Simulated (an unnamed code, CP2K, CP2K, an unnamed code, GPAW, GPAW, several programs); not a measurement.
# CaWO4: cheap methods against density-functional theory

Aim: run CaWO4 through methods of unlike cost and see what each gets.

Program: CP2K, the unnamed code, GPAW (versions at each run). Level of theory: no spin polarisation, static lattice; gaps from single points on the cell relaxed beforehand with r²SCAN. These are calculated values, not measurements.

## (1) The structure to begin with

The structure is tetragonal, space group I4_1/a (No. 88). The conventional cell has a = 5.243 Å, b = 5.243 Å, c = 11.341 Å, α = 90.00°, β = 90.00°, γ = 90.00°. Ca (site symmetry -4) has 8 O at 2.44 to 2.47 Å as nearest neighbours. W (site symmetry -4) has 4 O at 1.79 Å as nearest neighbours. O (site symmetry 1) is surrounded by 1 W at 1.79 Å and 2 Ca at 2.44 to 2.47 Å.

Structure file:

```cif
data_structure
_symmetry_space_group_name_H-M 'I4_1/a:1'
_symmetry_Int_Tables_number 88
_cell_length_a 5.2427
_cell_length_b 5.2427
_cell_length_c 11.3407
_cell_angle_alpha 90.000
_cell_angle_beta 90.000
_cell_angle_gamma 90.000
_cell_volume 311.71
loop_
_atom_site_label
_atom_site_type_symbol
_atom_site_symmetry_multiplicity
_atom_site_Wyckoff_symbol
_atom_site_fract_x
_atom_site_fract_y
_atom_site_fract_z
_atom_site_occupancy
Ca1 Ca 4 b 0.00000 0.00000 0.50000 1
W1 W 4 a 0.50000 0.50000 0.50000 1
O1 O 16 f 0.25876 0.84657 0.66391 1
```

The structure type (database structure) is imposed and need not be the compound's stable one.

## (2) PBE/DZVP (small basis, CP2K 2026.2)

A small atomic basis brings errors of its own in gap and pressure, and the grid adds noise to the pressure.

The input, run.inp:

```
&GLOBAL
 PROJECT run
 RUN_TYPE ENERGY_FORCE
 PRINT_LEVEL LOW
&END GLOBAL
&FORCE_EVAL
 METHOD QS
 STRESS_TENSOR ANALYTICAL
 &DFT
  BASIS_SET_FILE_NAME BASIS_MOLOPT
  POTENTIAL_FILE_NAME GTH_POTENTIALS
  &QS
   EXTRAPOLATION USE_GUESS
  &END QS
  &MGRID
   CUTOFF 500
   REL_CUTOFF 50
  &END MGRID
  &XC
   &XC_FUNCTIONAL PBE
   &END XC_FUNCTIONAL
  &END XC
  &KPOINTS
   SCHEME MONKHORST-PACK 5 5 5
   SYMMETRY F
   FULL_GRID F
  &END KPOINTS
  &SCF
   ADDED_MOS 18
   EPS_SCF 1e-6
   MAX_SCF 80
   &DIAGONALIZATION
   &END DIAGONALIZATION
   &MIXING
    METHOD BROYDEN_MIXING
    ALPHA 0.3
   &END MIXING
   &SMEAR
    METHOD FERMI_DIRAC
    ELECTRONIC_TEMPERATURE [K] 232
   &END SMEAR
   &PRINT
    &ITERATION_INFO
    &END ITERATION_INFO
   &END PRINT
  &END SCF
  &PRINT
   &BAND_STRUCTURE
    FILE_NAME bands.bs
    ADDED_MOS 6
    &KPOINT_SET
     UNITS B_VECTOR
     SPECIAL_POINT 0.00000000 0.00000000 0.00000000
     NPOINTS 0
    &END KPOINT_SET
    &KPOINT_SET
     UNITS B_VECTOR
     SPECIAL_POINT 0.00000000 0.00000000 0.50000000
     NPOINTS 0
    &END KPOINT_SET
    &KPOINT_SET
     UNITS B_VECTOR
     SPECIAL_POINT -0.25026282 0.25026282 0.50000000
     NPOINTS 0
    &END KPOINT_SET
    &KPOINT_SET
     UNITS B_VECTOR
     SPECIAL_POINT -0.74973718 -0.25026282 0.50000000
     NPOINTS 0
    &END KPOINT_SET
    &KPOINT_SET
     UNITS B_VECTOR
     SPECIAL_POINT -0.50000000 -0.50000000 0.50000000
     NPOINTS 0
    &END KPOINT_SET
    &KPOINT_SET
     UNITS B_VECTOR
     SPECIAL_POINT -0.50000000 0.50000000 0.00000000
     NPOINTS 0
    &END KPOINT_SET
    &KPOINT_SET
     UNITS B_VECTOR
     SPECIAL_POINT -0.50000000 0.00000000 0.50000000
     NPOINTS 0
    &END KPOINT_SET
    &KPOINT_SET
     UNITS B_VECTOR
     SPECIAL_POINT -0.50000000 0.00000000 0.00000000
     NPOINTS 0
    &END KPOINT_SET
    &KPOINT_SET
     UNITS B_VECTOR
     SPECIAL_POINT 0.25000000 0.00000000 0.00000000
     NPOINTS 0
    &END KPOINT_SET
    &KPOINT_SET
     UNITS B_VECTOR
     SPECIAL_POINT 0.00000000 0.25000000 0.00000000
     NPOINTS 0
    &END KPOINT_SET
    &KPOINT_SET
     UNITS B_VECTOR
     SPECIAL_POINT 0.00000000 0.00000000 0.25000000
     NPOINTS 0
    &END KPOINT_SET
    &KPOINT_SET
     UNITS B_VECTOR
     SPECIAL_POINT 0.25000000 0.25000000 0.00000000
     NPOINTS 0
    &END KPOINT_SET
    &KPOINT_SET
     UNITS B_VECTOR
     SPECIAL_POINT 0.25000000 0.00000000 0.25000000
     NPOINTS 0
    &END KPOINT_SET
    &KPOINT_SET
     UNITS B_VECTOR
     SPECIAL_POINT 0.00000000 0.25000000 0.25000000
     NPOINTS 0
    &END KPOINT_SET
    &KPOINT_SET
     UNITS B_VECTOR
     SPECIAL_POINT 0.25000000 0.25000000 0.25000000
     NPOINTS 0
    &END KPOINT_SET
   &END BAND_STRUCTURE
  &END PRINT
 &END DFT
 &SUBSYS
  &CELL
   A 6.77443882 0.00000000 0.00000000
   B -2.71798835 6.20528490 0.00000000
   C -2.02794639 -3.10221589 3.70759530
  &END CELL
  &COORD
   SCALED
   Ca 0.62502208 0.37497792 0.75000000
   Ca 0.37497792 0.62502208 0.25000000
   W 0.12493714 0.87506286 0.75000000
   W 0.87506286 0.12493714 0.25000000
   O 0.94242362 0.36442861 0.16214095
   O 0.63557139 0.05757638 0.33785905
   O 0.05757638 0.63557139 0.83785905
   O 0.36442861 0.94242362 0.66214095
   O 0.28027490 0.20236839 0.14483804
   O 0.79763161 0.71972510 0.35516196
   O 0.71972510 0.79763161 0.85516196
   O 0.20236839 0.28027490 0.64483804
  &END COORD
  &KIND Ca
   BASIS_SET DZVP-MOLOPT-SR-GTH
   POTENTIAL GTH-PBE
  &END KIND
  &KIND W
   BASIS_SET DZVP-MOLOPT-SR-GTH
   POTENTIAL GTH-PBE
  &END KIND
  &KIND O
   BASIS_SET DZVP-MOLOPT-SR-GTH
   POTENTIAL GTH-PBE
  &END KIND
 &END SUBSYS
 &PRINT
  &STRESS_TENSOR
  &END STRESS_TENSOR
  &FORCES
  &END FORCES
 &END PRINT
&END FORCE_EVAL
```

Run with:

```
> cp2k.psmp -i run.inp
```

The program printed, shortened:

```text
[...]
 CP2K| version string:                                       CP2K version 2026.2
[...]
                             - Atoms:                                         12
[...]
                             - Spherical basis functions:                    184
[...]
 Number of electrons:                                                         96
[...]
     1 NoMix/Diag. 0.30E+00     1.94329584      -339.4648132779 -3.39E+02
[...]
    12 Broy./Diag. 0.30E+00     0.00000037      -338.8428840062  2.33E-04
  *** SCF run converged in    12 steps ***
[...]
  Overlap energy of the core charge distribution:               0.00000235125696
  Self energy of the core charge distribution:               -681.65357533080078
  Core Hamiltonian energy:                                    173.17346859921238
  Hartree energy:                                             223.61790919611255
  Exchange-correlation energy:                                -53.98068882201192
  Electronic entropic energy:                                  -0.00000000000000
  Fermi energy:                                                 0.26988531243255
  Total energy:                                              -338.84288400623080
  Total energy (extrapolated to T->0):                       -338.84288400623080
[...]
 ENERGY| Total FORCE_EVAL ( QS ) energy [hartree]           -338.842852504244206
 FORCES| Atomic forces [hartree/bohr]
 FORCES|   Atom     x               y               z               |f|
 FORCES|      1 -1.20850913E-05  7.92852145E-06 -2.97073385E-08   1.44537803E-05
 FORCES|      2  1.21117083E-05 -7.91326399E-06  2.13962721E-08   1.44676772E-05
 FORCES|      3  2.61253572E-06 -1.72830188E-06  5.76955341E-08   3.13300161E-06
 FORCES|      4 -2.55033442E-06  1.71880391E-06 -1.86152657E-08   3.07552257E-06
 FORCES|      5  6.93995293E-04  8.52178540E-04 -6.23636611E-04   1.26362983E-03
 FORCES|      6 -5.02151409E-04 -9.77636124E-04  6.23636704E-04   1.26366577E-03
 FORCES|      7 -6.94004273E-04 -8.52150659E-04  6.23628491E-04   1.26361195E-03
 FORCES|      8  5.02131536E-04  9.77619897E-04 -6.23665134E-04   1.26365935E-03
 FORCES|      9  1.13158906E-05  6.73936102E-04  1.06635581E-03   1.26151997E-03
 FORCES|     10 -6.12816827E-04 -2.80789256E-04 -1.06638153E-03   1.26156912E-03
 FORCES|     11 -1.13222309E-05 -6.73962211E-04 -1.06634376E-03   1.26152378E-03
 FORCES|     12  6.12762914E-04  2.80797950E-04  1.06637530E-03   1.26153960E-03
 FORCES| Sum    -2.89260696E-10 -8.45482538E-13  4.27072249E-11
[...]
 STRESS| Analytical stress tensor [bar]
 STRESS|                        x                   y                   z
 STRESS|      x        3.72456942281E+04  -6.42040791084E+02  -2.55226297975E+01
 STRESS|      y       -6.42040791084E+02   3.66833461696E+04  -3.88478482333E+01
 STRESS|      z       -2.55226297975E+01  -3.88478482333E+01   3.61122390596E+04
 STRESS| 1/3 Trace                                             3.66804264857E+04
 STRESS| Determinant                                           4.93250654303E+13
[...]
```

Hardware: 2 threads of Arm Neoverse V2, shared host.

Gap 4.16 eV; pressure 3.7 GPa.

Further single points at scaled volumes (the reference cell, shape and fractional coordinates held; logs not shown):

```tsv
volume (Å³/atom)	energy (meV/atom, from the lowest)
11.43	174.9
12.21	48.5
12.99	0.0
13.77	7.7
14.55	57.1
```

A third-order Birch-Murnaghan fit gives V₀ = 13.24 Å³ an atom and B₀ = 177 GPa, with shape and fractional coordinates held.

## (3) PBE/SZV (small basis, CP2K 2026.2)

The input, run.inp:

```
&GLOBAL
 PROJECT run
 RUN_TYPE ENERGY_FORCE
 PRINT_LEVEL LOW
&END GLOBAL
&FORCE_EVAL
 METHOD QS
 STRESS_TENSOR ANALYTICAL
 &DFT
  BASIS_SET_FILE_NAME BASIS_MOLOPT
  POTENTIAL_FILE_NAME GTH_POTENTIALS
  &QS
   EXTRAPOLATION USE_GUESS
  &END QS
  &MGRID
   CUTOFF 500
   REL_CUTOFF 50
  &END MGRID
  &XC
   &XC_FUNCTIONAL PBE
   &END XC_FUNCTIONAL
  &END XC
  &KPOINTS
   SCHEME MONKHORST-PACK 5 5 5
   SYMMETRY F
   FULL_GRID F
  &END KPOINTS
  &SCF
   ADDED_MOS 18
   EPS_SCF 1e-6
   MAX_SCF 80
   &DIAGONALIZATION
   &END DIAGONALIZATION
   &MIXING
    METHOD BROYDEN_MIXING
    ALPHA 0.3
   &END MIXING
   &SMEAR
    METHOD FERMI_DIRAC
    ELECTRONIC_TEMPERATURE [K] 232
   &END SMEAR
   &PRINT
    &ITERATION_INFO
    &END ITERATION_INFO
   &END PRINT
  &END SCF
  &PRINT
   &BAND_STRUCTURE
    FILE_NAME bands.bs
    ADDED_MOS 6
    &KPOINT_SET
     UNITS B_VECTOR
     SPECIAL_POINT 0.00000000 0.00000000 0.00000000
     NPOINTS 0
    &END KPOINT_SET
    &KPOINT_SET
     UNITS B_VECTOR
     SPECIAL_POINT 0.00000000 0.00000000 0.50000000
     NPOINTS 0
    &END KPOINT_SET
    &KPOINT_SET
     UNITS B_VECTOR
     SPECIAL_POINT -0.25026282 0.25026282 0.50000000
     NPOINTS 0
    &END KPOINT_SET
    &KPOINT_SET
     UNITS B_VECTOR
     SPECIAL_POINT -0.74973718 -0.25026282 0.50000000
     NPOINTS 0
    &END KPOINT_SET
    &KPOINT_SET
     UNITS B_VECTOR
     SPECIAL_POINT -0.50000000 -0.50000000 0.50000000
     NPOINTS 0
    &END KPOINT_SET
    &KPOINT_SET
     UNITS B_VECTOR
     SPECIAL_POINT -0.50000000 0.50000000 0.00000000
     NPOINTS 0
    &END KPOINT_SET
    &KPOINT_SET
     UNITS B_VECTOR
     SPECIAL_POINT -0.50000000 0.00000000 0.50000000
     NPOINTS 0
    &END KPOINT_SET
    &KPOINT_SET
     UNITS B_VECTOR
     SPECIAL_POINT -0.50000000 0.00000000 0.00000000
     NPOINTS 0
    &END KPOINT_SET
    &KPOINT_SET
     UNITS B_VECTOR
     SPECIAL_POINT 0.25000000 0.00000000 0.00000000
     NPOINTS 0
    &END KPOINT_SET
    &KPOINT_SET
     UNITS B_VECTOR
     SPECIAL_POINT 0.00000000 0.25000000 0.00000000
     NPOINTS 0
    &END KPOINT_SET
    &KPOINT_SET
     UNITS B_VECTOR
     SPECIAL_POINT 0.00000000 0.00000000 0.25000000
     NPOINTS 0
    &END KPOINT_SET
    &KPOINT_SET
     UNITS B_VECTOR
     SPECIAL_POINT 0.25000000 0.25000000 0.00000000
     NPOINTS 0
    &END KPOINT_SET
    &KPOINT_SET
     UNITS B_VECTOR
     SPECIAL_POINT 0.25000000 0.00000000 0.25000000
     NPOINTS 0
    &END KPOINT_SET
    &KPOINT_SET
     UNITS B_VECTOR
     SPECIAL_POINT 0.00000000 0.25000000 0.25000000
     NPOINTS 0
    &END KPOINT_SET
    &KPOINT_SET
     UNITS B_VECTOR
     SPECIAL_POINT 0.25000000 0.25000000 0.25000000
     NPOINTS 0
    &END KPOINT_SET
   &END BAND_STRUCTURE
  &END PRINT
 &END DFT
 &SUBSYS
  &CELL
   A 6.77443882 0.00000000 0.00000000
   B -2.71798835 6.20528490 0.00000000
   C -2.02794639 -3.10221589 3.70759530
  &END CELL
  &COORD
   SCALED
   Ca 0.62502208 0.37497792 0.75000000
   Ca 0.37497792 0.62502208 0.25000000
   W 0.12493714 0.87506286 0.75000000
   W 0.87506286 0.12493714 0.25000000
   O 0.94242362 0.36442861 0.16214095
   O 0.63557139 0.05757638 0.33785905
   O 0.05757638 0.63557139 0.83785905
   O 0.36442861 0.94242362 0.66214095
   O 0.28027490 0.20236839 0.14483804
   O 0.79763161 0.71972510 0.35516196
   O 0.71972510 0.79763161 0.85516196
   O 0.20236839 0.28027490 0.64483804
  &END COORD
  &KIND Ca
   BASIS_SET SZV-MOLOPT-SR-GTH
   POTENTIAL GTH-PBE
  &END KIND
  &KIND W
   BASIS_SET SZV-MOLOPT-SR-GTH
   POTENTIAL GTH-PBE
  &END KIND
  &KIND O
   BASIS_SET SZV-MOLOPT-SR-GTH
   POTENTIAL GTH-PBE
  &END KIND
 &END SUBSYS
 &PRINT
  &STRESS_TENSOR
  &END STRESS_TENSOR
  &FORCES
  &END FORCES
 &END PRINT
&END FORCE_EVAL
```

Run with:

```
> cp2k.psmp -i run.inp
```

The program printed, shortened:

```text
[...]
 CP2K| version string:                                       CP2K version 2026.2
[...]
                             - Atoms:                                         12
[...]
                             - Spherical basis functions:                     62
[...]
 Number of electrons:                                                         96
[...]
     1 NoMix/Diag. 0.30E+00     1.94952105      -339.3175579152 -3.39E+02
[...]
    14 Broy./Diag. 0.30E+00     0.00000005      -338.0792512084 -3.21E-06
  *** SCF run converged in    14 steps ***
[...]
  Overlap energy of the core charge distribution:               0.00000235125696
  Self energy of the core charge distribution:               -681.65357533080078
  Core Hamiltonian energy:                                    179.59686770805686
  Hartree energy:                                             218.92967854769859
  Exchange-correlation energy:                                -54.95222448458500
  Electronic entropic energy:                                  -0.00000000000000
  Fermi energy:                                                 0.36714554846110
  Total energy:                                              -338.07925120837336
  Total energy (extrapolated to T->0):                       -338.07925120837336
[...]
 ENERGY| Total FORCE_EVAL ( QS ) energy [hartree]           -338.079247798874974
[...]
 STRESS| Analytical stress tensor [bar]
 STRESS|                        x                   y                   z
 STRESS|      x        1.80642102829E+05   6.99627804700E+03  -4.03872516748E+01
 STRESS|      y        6.99627804700E+03   1.86771256348E+05  -6.18086970465E+01
 STRESS|      z       -4.03872516748E+01  -6.18086970465E+01   1.91047223423E+05
 STRESS| 1/3 Trace                                             1.86153527533E+05
 STRESS| Determinant                                           6.43634266441E+15
[...]
```

Gap 3.02 eV; pressure 18.6 GPa.

Further single points at scaled volumes (the reference cell, shape and fractional coordinates held; logs not shown):

```tsv
volume (Å³/atom)	energy (meV/atom, from the lowest)
11.43	418.1
12.21	195.5
12.99	67.5
13.77	8.1
14.55	0.0
```

A third-order Birch-Murnaghan fit gives V₀ = 14.30 Å³ an atom and B₀ = 156 GPa, with shape and fractional coordinates held.

## (4) coarse PBE (low cutoff and mesh, the unnamed code)

The input, input.yaml:

```yaml
crystal:
  lattice:
    - [3.7064506718, -5.6703556863, -0.0480749392]
    - [3.7064506718, 5.6703556863, -0.0480749392]
    - [-3.6578553512, 0.0, 3.7553517925]
  atoms:
    - { symbol: Ca, position: [0.6250220792, 0.3749779208, 0.75] }
    - { symbol: Ca, position: [0.3749779208, 0.6250220792, 0.25] }
    - { symbol: W, position: [0.1249371442, 0.8750628558, 0.75] }
    - { symbol: W, position: [0.8750628558, 0.1249371442, 0.25] }
    - { symbol: O, position: [0.9424236172, 0.3644286085, 0.1621409493] }
    - { symbol: O, position: [0.6355713915, 0.0575763828, 0.3378590507] }
    - { symbol: O, position: [0.0575763828, 0.6355713915, 0.8378590507] }
    - { symbol: O, position: [0.3644286085, 0.9424236172, 0.6621409493] }
    - { symbol: O, position: [0.2802748953, 0.2023683895, 0.144838044] }
    - { symbol: O, position: [0.7976316105, 0.7197251047, 0.355161956] }
    - { symbol: O, position: [0.7197251047, 0.7976316105, 0.855161956] }
    - { symbol: O, position: [0.2023683895, 0.2802748953, 0.644838044] }
kpoints:
  mp_grid: { grid: [2, 2, 4] }
  band_path:
    path:
      - [0.0, 0.0, 0.0]
      - [0.0, 0.0, 0.5]
      - [-0.2502628154, 0.2502628154, 0.5]
      - [-0.7497371846, -0.2502628154, 0.5]
      - [-0.5, -0.5, 0.5]
      - [-0.5, 0.5, 0.0]
      - [-0.5, 0.0, 0.5]
      - [-0.5, 0.0, 0.0]
    npoints: 1
hamiltonian:
  xc: pbe
scf:
  occupations: { method: fermi_dirac, width: 0.02 }
  n_extra_bands: 7
output:
  forces: true
  stress: true
  eigenvalues: true
basis:
  ecutwfc: 260
```

Run with:

```
> dft run input.yaml --threads 2 --pin off --max-ram 3686MiB --backend cpu --events-out ev --progress --plain --runs-dir out
```

The program printed:

```text
Warning: basis.ecutwfc = 260 eV is below the records' recommended 420 eV, and the density's cutoff is lower with it unless basis.ecutrho_ratio is high enough to keep the records' density cutoff: compare with a run at a higher cutoff
Warning: RAYON_NUM_THREADS=2 ignored (pool sized by the plan → 2); use --threads N
scf.n_extra_bands = 7 over 48 filled bands (N_el = 96.0): the run solves 55 bands
Engine: dft, aarch64-unknown-linux-gnu
Pseudopotentials: kind: paw
Pseudopotential: Ca, paw, valence charge 10, recommended cutoff 420 eV (normal), Ca.paw
Pseudopotential: W, paw, valence charge 14, recommended cutoff 420 eV (normal), W.paw
Pseudopotential: O, paw, valence charge 6, recommended cutoff 420 eV (normal), O.paw
Functional definition: PBE
  parameter kappa = 0.804
  parameter beta = 0.06672455060314922
  exchange = pbe_x(kappa = kappa, mu = beta*pi^2/3)
  correlation = pbe_c(beta = beta)
Crystal: 12 atoms, lattice volume = 155.857 Å³
Basis set: ecut = 260 eV, 1483 PW (Γ), exchange–correlation on 72×72×60 points (8 copies of the dense FFT grid, shifted against one another)
Bands: 55, of which v1, the nominal top of the filled ones, is band 48 counted from 1 (47 counted from 0)
Symmetry: 4 space group operations
Space group: C2/c (ITA 15), of the structure as read, at distance tolerance 5.4e-5 Å
k-points: 9 of 16
Non-local potential: Ca, projectors of the file, l = 0: 3, l = 1: 2, l = 2: 2
Non-local potential: W, projectors of the file, l = 0: 3, l = 1: 2, l = 2: 2, l = 3: 1
Non-local potential: O, projectors of the file, l = 0: 2, l = 1: 2, l = 2: 1
PAW form: soft (Blöchl's): semilocal exchange-correlation on the pseudo side does not see the compensation charge
PAW one-centre angular grid: Ca, 110 points (default); XC on 64 Gauss nodes
PAW one-centre angular grid: W, 590 points (default); XC on 64 Gauss nodes
PAW one-centre angular grid: O, 110 points (default); XC on 64 Gauss nodes
Initial density: superposition of atomic densities (neutral atoms: chi_scale 0, normalization atom), corrected by the library's trained network
Initial wavefunctions: pseudopotential atomic-orbital guess
Functional: x = pbe(κ = 0.804, μ = 0.2195149727645171), c = pbe(β = 0.06672455060314922)
SCF iter   1: F=—  HF=-28943.414046 eV  |F-HF|=—  |Δ(HF+E_count)|=         —  Δρ=4.49e-2  dr2=1.06e0  ethr=1.77e-3  ⟨swp⟩=8.4  Hψ=2223  notcnv=0
preconditioner: auto → Resta (q_TF=auto, 2.517 Å⁻¹)  ε∞=4.8  [insulator: Δε(μ)=4.006 eV  Ē_g=13.215 eV  σ=0.020 eV  W_gap=1.00  n_scr=36 (ndim 8)  ℏωp=25.9 eV  f_vac=0.040  D(μ)=0.00/eV (n_scr^D=0)  ε∞_Penn≈4.8]
SCF iter   2: F=—  HF=-28943.211009 eV  |F-HF|=—  |Δ(HF+E_count)|=   2.03e-1  Δρ=1.65e-2  dr2=2.23e-1  ethr=1.10e-3  ⟨swp⟩=2.0  Hψ=895  notcnv=0  defer=27
SCF iter   3: F=—  HF=-28943.204294 eV  |F-HF|=—  |Δ(HF+E_count)|=   6.71e-3  Δρ=9.00e-3  dr2=2.20e-2  ethr=2.32e-4  ⟨swp⟩=2.0  Hψ=718  notcnv=0  defer=27
SCF iter   4: F=—  HF=-28943.214076 eV  |F-HF|=—  |Δ(HF+E_count)|=   9.78e-3  Δρ=2.53e-3  dr2=1.90e-3  ethr=2.30e-5  ⟨swp⟩=3.0  Hψ=792  notcnv=0  defer=27
SCF iter   5: F=—  HF=-28943.215032 eV  |F-HF|=—  |Δ(HF+E_count)|=   9.57e-4  Δρ=3.08e-4  dr2=3.03e-5  ethr=1.98e-6  ⟨swp⟩=2.0  Hψ=638  notcnv=0  defer=27
SCF iter   6: F=—  HF=-28943.215048 eV  |F-HF|=—  |Δ(HF+E_count)|=   1.61e-5  Δρ=3.26e-5  dr2=1.28e-6  ethr=3.16e-8  ⟨swp⟩=2.0  Hψ=685  notcnv=0  defer=27
SCF iter   7: F=—  HF=-28943.215049 eV  |F-HF|=—  |Δ(HF+E_count)|=   4.27e-7  Δρ=2.16e-5  dr2=7.49e-7  ethr=1.04e-10  ⟨swp⟩=11.3  Hψ=2294  notcnv=0
SCF iter   8: F=-28943.215049 eV  HF=-28943.215049 eV  |F-HF|=9.40e-9  |Δ(HF+E_count)|=   2.39e-8  Δρ=4.72e-6  dr2=4.35e-8  ethr=1.04e-10  ⟨swp⟩=3.0  Hψ=1787  notcnv=0
SCF 1 converged in 8 iterations: F = -28943.215049 eV  dr2 = 4.35e-8
NSCF: frozen V_eff on 8 k-points
SCF converged after 8 iterations
Free energy (F): -28943.215049 eV
Harris-Foulkes:  -28943.215049 eV  (|F-HF|=9.40e-9)
Internal energy: -28943.215049 eV  (E = F + TS)
E sigma→0 (E₀):  -28943.215049 eV
Fermi energy:    9.466554 eV
--- Per-component energies (eV) ---
  E_band       = -796.065873
  E_kinetic    = 2903.223522
  E_local      = -6370.362497  (includes V_loc(G=0)·N_el)
  E_nonlocal   = 462.535838
  E_hartree    = 2221.880121
  E_xc         = -1412.480837
  E_vxc        = -1590.458105  (∫ρ·V_xc dr)
  E_paw        = -20088.212326  (= ΣΔE_a)
  E_vpaw       = -644.864523  (= ΣTr[D̂ρ^β])
  E_aug_tail   = 0.105997  (compensation charges beyond the density's cutoff)
  E_ewald      = -6659.904866
  E_smearing   = -0.000000  (= −TS)
  E_closure    = -0.000000  (closes the sum)
  Σ components = -28943.215049   (vs F -28943.215049, Δ=0.00e0)
--- Forces (eV/Å), atoms counted from 1 ---
  atom   1  Ca     0.00000000    -0.00296107     0.00000000
  atom   2  Ca     0.00000000     0.00296107     0.00000000
  atom   3  W      0.00000000     0.01410326     0.00000000
  atom   4  W     -0.00000000    -0.01410326     0.00000000
  atom   5  O      0.47493919     0.37413757    -0.03280099
  atom   6  O     -0.47493919     0.37413757     0.03280099
  atom   7  O     -0.47493919    -0.37413757     0.03280099
  atom   8  O      0.47493919    -0.37413757    -0.03280099
  atom   9  O      0.02774323     0.38458352     0.47567205
  atom  10  O     -0.02774323     0.38458352    -0.47567205
  atom  11  O     -0.02774323    -0.38458352    -0.47567205
  atom  12  O      0.02774323    -0.38458352     0.47567205
  max |Σ_I F_I| component: 5.55e-17 eV/Å
--- Stress (GPa, compression-positive) ---
        5.101256      -0.000000      -0.128659
       -0.000000       4.868345       0.000000
       -0.128659       0.000000       4.976892
  P = ⅓ Tr σ = 4.9822 GPa (49.822 kbar)
--- Band table (eV; the first three rows and the last of 9) ---
[... 4 lines left out ...]
```

Wall time 1.9 s (2 threads of Arm Neoverse V2, shared host); peak memory 0.36 GiB.

Gap 4.21 eV; pressure 5.0 GPa.

Further single points at scaled volumes (the reference cell, shape and fractional coordinates held; logs not shown):

```tsv
volume (Å³/atom)	energy (meV/atom, from the lowest)
11.95	105.2
12.47	51.2
12.99	11.4
13.51	0.0
14.03	28.3
14.55	55.3
```

No fit is made from these points.

[end of part 1 of 2]
